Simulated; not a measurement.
# AsH− (doublet): one geometry, many settings

Aim: run AsH− (doublet) at one geometry under a spread of methods and options, and see what each costs and gives.

Method: the settings change from run to run; program: unnamed code, Gaussian basis.

12 further runs of the same task are left out: 1 for a known fault of the program, 4 that didn't finish, 7 set aside as unsound or not needed.

### 1 The system

The geometry is a PBE0/def2-TZVP stationary point (not a proven minimum) of the parent state, kept for this charge and spin. No spin-orbit coupling is included. The filled d shell of As may be among the frozen orbitals whatever the setting's name suggests; the logs give the count.

2 atoms, charge -1, spin multiplicity 2.

Atoms are counted from 1 here; the program's logs count them from 0.

Bond lengths: As1–H2 1.529 Å.

### 2 BCCD(T) on ROHF/def2-mTZVP

in.yaml reads:

```yaml
crystal:
  periodic: [false, false, false]
  atoms:
    - {symbol: As, position_ang: [0.000000, 0.000000, 0.000000]}
    - {symbol: H, position_ang: [0.000000, 0.000000, 1.529400]}
basis:
  gaussian: {orbitals: def2-mTZVP}
total_charge: -1
magnetization: {spin_polarized: false, initial_magnetization: 1}
correlation: {method: bccd_t, electrons: outside_noble_gas, diis_vectors: 2}
```

On the command line:

```sh
dft run in.yaml --threads 1 --pin off --events-out ev --progress --plain --max-ram 2393MiB
```

What it wrote:

```text
Functional definition: HF
  name "HF"
  cite "Fock, Z. Phys. 61, 126 (1930) doi:10.1007/BF01340294"
  parent pbe
  exchange = exact_x
  correlation = 0
410 factors; integrals over basis functions are off by at most 5.2e-4 eV
mean field evaluation 1: about -60809.8178 eV, gradient 1.2e1 eV
mean field evaluation 2: about -60809.8179 eV, gradient 1.2e1 eV
mean field evaluation 4: about -60810.2630 eV, gradient 1.0e0 eV
mean field evaluation 8: about -60810.2673 eV, gradient 4.5e-6 eV
mean field evaluation 16: about -60810.2673 eV, gradient 3.2e-2 eV
mean field evaluation 32: about -60810.2670 eV, gradient 2.4e-1 eV
mean field -60810.26733004 eV, -2234.7361056995 hartree, gradient 4.6e-6 eV, S^2 0.750000; 2 other end points of the search recorded, 0 dependent functions left out
14 core orbitals not correlated: weight in the atoms' cores, before any rotation towards them, 1.000 or more for the frozen orbitals, at most 0.000 for the correlated occupied ones
reference -60810.26733004 eV, -2234.7361056995 hartree; 4, 3 occupied and 21, 22 virtual orbitals, 410 factors
second order -2.43105590 eV of doubles, -0.05230189 eV of singles
cycle   1  -2.85340239 eV  change   -3.7e-1 eV  update   4.7e-2
cycle   2  -2.96608336 eV  change   -1.1e-1 eV  update   1.5e-2
cycle   3  -2.97657899 eV  change   -1.0e-2 eV  update   4.0e-3
cycle   4  -2.97653130 eV  change    4.8e-5 eV  update   1.2e-3
cycle   5  -2.97626094 eV  change    2.7e-4 eV  update   5.1e-4
cycle   6  -2.97624234 eV  change    1.9e-5 eV  update   2.0e-4
cycle   7  -2.97615818 eV  change    8.4e-5 eV  update   8.3e-5
cycle   8  -2.97614489 eV  change    1.3e-5 eV  update   3.0e-5
cycle   9  -2.97613613 eV  change    8.8e-6 eV  update   1.0e-5
cycle  10  -2.97613545 eV  change    6.8e-7 eV  update   4.2e-6
perturbative correction -0.06353407 eV, -0.0023348339 hartree
Total energy: -60813.30699956 eV, -2234.8478114939 hartree
```

It took 0.75 s on 1 thread of Arm Neoverse V2, shared host.

From the report: correlation -3.0397 eV; largest double amplitude 0.06.

### 3 CCSD on UHF/6-31G*

in.yaml reads:

```yaml
crystal:
  periodic: [false, false, false]
  atoms:
    - {symbol: As, position_ang: [0.000000, 0.000000, 0.000000]}
    - {symbol: H, position_ang: [0.000000, 0.000000, 1.529400]}
basis:
  gaussian: {orbitals: "6-31G*"}
total_charge: -1
magnetization: {spin_polarized: true, initial_magnetization: 1}
correlation: {method: ccsd, electrons: valence}
accuracy: high
output: {forces: true}
```

Launched as before.

What it wrote, cut to the lines that bear on the results:

```text
Functional definition: HF
  name "HF"
  cite "Fock, Z. Phys. 61, 126 (1930) doi:10.1007/BF01340294"
  parent pbe
[...]
543 factors; integrals over basis functions are off by at most 3.9e-9 eV
[...]
mean field -60802.59334291 eV, -2234.4540918738 hartree, gradient 1.6e-8 eV, S^2 0.758157; 2 other end points of the search recorded, 0 dependent functions left out
9 core orbitals not correlated: weight in the atoms' cores, before any rotation towards them, 1.000 or more for the frozen orbitals, at most 0.000 for the correlated occupied ones
reference -60802.59334291 eV, -2234.4540918738 hartree; 9, 8 occupied and 19, 20 virtual orbitals, 543 factors
second order -6.71240722 eV of doubles, -0.00000000 eV of singles
cycle   1  -6.60580607 eV  change    1.1e-1 eV  update   5.7e-2
[...]
cycle  19  -6.83850077 eV  change  -2.8e-10 eV  update  8.2e-10
[...]
Total energy: -60809.43184368 eV, -2234.7054021418 hartree
Atom 0 at     0.000000     0.000000     0.000000 Å, force    -0.000000    -0.000000    -0.615555 eV/Å
Atom 1 at     0.000000     0.000000     1.529400 Å, force     0.000000     0.000000     0.615555 eV/Å
Dipole moment:     0.000000     0.000000     0.079612 e Å
```

Run time: 2.8 s. Hardware: 1 thread of Arm Neoverse V2, shared host.

From the report: ⟨S²⟩ of the determinant 0.758 (pure doublet: 0.75); correlation -6.8385 eV; T1 0.008; largest double amplitude 0.08.

### 4 MP2 on UHF/aug-cc-pVDZ

in.yaml reads:

```yaml
crystal:
  periodic: [false, false, false]
  atoms:
    - {symbol: As, position_ang: [0.000000, 0.000000, 0.000000]}
    - {symbol: H, position_ang: [0.000000, 0.000000, 1.529400]}
basis:
  gaussian: {orbitals: aug-cc-pVDZ}
total_charge: -1
magnetization: {spin_polarized: true, initial_magnetization: 1}
correlation: {method: mp2, electrons: outside_noble_gas}
output: {forces: true}
```

Same command.

What it wrote, cut to the lines that bear on the results:

```text
Functional definition: HF
  name "HF"
  cite "Fock, Z. Phys. 61, 126 (1930) doi:10.1007/BF01340294"
  parent pbe
[...]
509 factors; integrals over basis functions are off by at most 1.1e-3 eV
[...]
mean field -60810.20464250 eV, -2234.7338019746 hartree, gradient 1.7e-6 eV, S^2 0.765390; 12 other end points of the search recorded, 0 dependent functions left out
14 core orbitals not correlated: weight in the atoms' cores, before any rotation towards them, 1.000 or more for the frozen orbitals, at most 0.000 for the correlated occupied ones
reference -60810.20464250 eV, -2234.7338019746 hartree; 4, 3 occupied and 27, 28 virtual orbitals, 509 factors
second order -2.87573693 eV of doubles, -0.00000000 eV of singles
[...]
Total energy: -60813.08037942 eV, -2234.8394833575 hartree
Atom 0 at     0.000000     0.000000     0.000000 Å, force    -0.000000    -0.000000    -0.295668 eV/Å
Atom 1 at     0.000000     0.000000     1.529400 Å, force     0.000000     0.000000     0.295668 eV/Å
Dipole moment:    -0.000000     0.000000    -0.013030 e Å
```

It took 2.3 s on 1 thread of Arm Neoverse V2, shared host.

From the report: ⟨S²⟩ of the determinant 0.765 (pure doublet: 0.75).

### 5 CCSDT(Q) on UHF/aug-cc-pVDZ

in.yaml: that of step 4 with these lines changed.

```diff
@@ -9,3 +9,3 @@
 magnetization: {spin_polarized: true, initial_magnetization: 1}
-correlation: {method: mp2, electrons: outside_noble_gas}
+correlation: {method: ccsdt_q, electrons: outside_noble_gas, diis_vectors: 4}
 output: {forces: true}
```

Same command.

What it wrote, cut to the lines that bear on the results:

```text
Functional definition: HF
  name "HF"
  cite "Fock, Z. Phys. 61, 126 (1930) doi:10.1007/BF01340294"
  parent pbe
[...]
762 factors; integrals over basis functions are off by at most 2.0e-7 eV
[...]
mean field -60810.20466542 eV, -2234.7338028170 hartree, gradient 1.1e-6 eV, S^2 0.765390; 16 other end points of the search recorded, 0 dependent functions left out
determinant -60810.20466542 eV, -2234.7338028170 hartree, with singles and doubles -60813.64635939 eV, -2234.8602827375 hartree
determinant -60809.06911260 eV, -2234.6920720204 hartree, with singles and doubles -60811.97156650 eV, -2234.7987352341 hartree
determinant -60808.64096517 eV, -2234.6763378928 hartree, with singles and doubles -60811.61306464 eV, -2234.7855605336 hartree
determinant -60807.86618488 eV, -2234.6478652425 hartree, with singles and doubles -60810.74881210 eV, -2234.7537998386 hartree
[...]
determinant -60806.84456449 eV, -2234.6103213854 hartree, with singles and doubles -60810.13076467 eV, -2234.7310870146 hartree
14 core orbitals not correlated: weight in the atoms' cores, before any rotation towards them, 1.000 or more for the frozen orbitals, at most 0.000 for the correlated occupied ones
reference -60810.20466542 eV, -2234.7338028170 hartree; 4, 3 occupied and 27, 28 virtual orbitals, 762 factors
second order -2.87574027 eV of doubles, -0.00000000 eV of singles
cycle   1  -3.29042282 eV  change   -4.1e-1 eV  update   6.4e-2
[...]
cycle  19  -3.57452439 eV  change   -1.8e-7 eV  update   8.3e-7
perturbative correction -0.00630979 eV, -0.0002318805 hartree
[...]
Total energy: -60813.78549960 eV, -2234.8653960461 hartree
Atom 0 at     0.000000     0.000000     0.000000 Å, force    -0.000000    -0.000000    -0.480151 eV/Å
Atom 1 at     0.000000     0.000000     1.529400 Å, force     0.000000    -0.000000     0.480151 eV/Å
Dipole moment:     0.000000     0.000000    -0.014781 e Å
```

It took 34 s on 1 thread of Arm Neoverse V2, shared host; peak memory 0.52 GiB.

From the report: ⟨S²⟩ of the determinant 0.765 (pure doublet: 0.75); correlation -3.5808 eV; T1 0.015; largest double amplitude 0.08.

### 6 The runs in one table

Where basis and cores are those of an earlier UCCSDT(Q)/aug-cc-pVDZ run (-60813.7855 eV), and the state is the same kind, the miss against it is given.

| level | correlated | functions | energy (eV) | from UCCSDT(Q) (meV) | time |
| --- | --- | --- | --- | --- | --- |
| BCCD(T) on ROHF/def2-mTZVP | outside noble gas | 39 | -60813.3070 |  | 0.75 s |
| CCSD on UHF/6-31G* | valence | 37 | -60809.4318 |  | 2.8 s |
| MP2 on UHF/aug-cc-pVDZ | outside noble gas | 45 | -60813.0804 | 705.1 | 2.3 s |
| CCSDT(Q) on UHF/aug-cc-pVDZ | outside noble gas | 45 | -60813.7855 | 0.0 | 34 s |

### 7 Results

| quantity | value |
| --- | --- |
| runs | 4 |
| quickest | BCCD(T) on ROHF/def2-mTZVP, 0.75 s |
| slowest | CCSDT(Q) on UHF/aug-cc-pVDZ, 34 s |

What this shows: Total energies in different bases, with other cores or another treatment of relativity can't be set against each other. CCSDT(Q) on UHF/aug-cc-pVDZ took 45 times as long as BCCD(T) on ROHF/def2-mTZVP; the jobs differ in more than the method. Among the correlated runs with a miss given, it spans -0 to +705 meV.
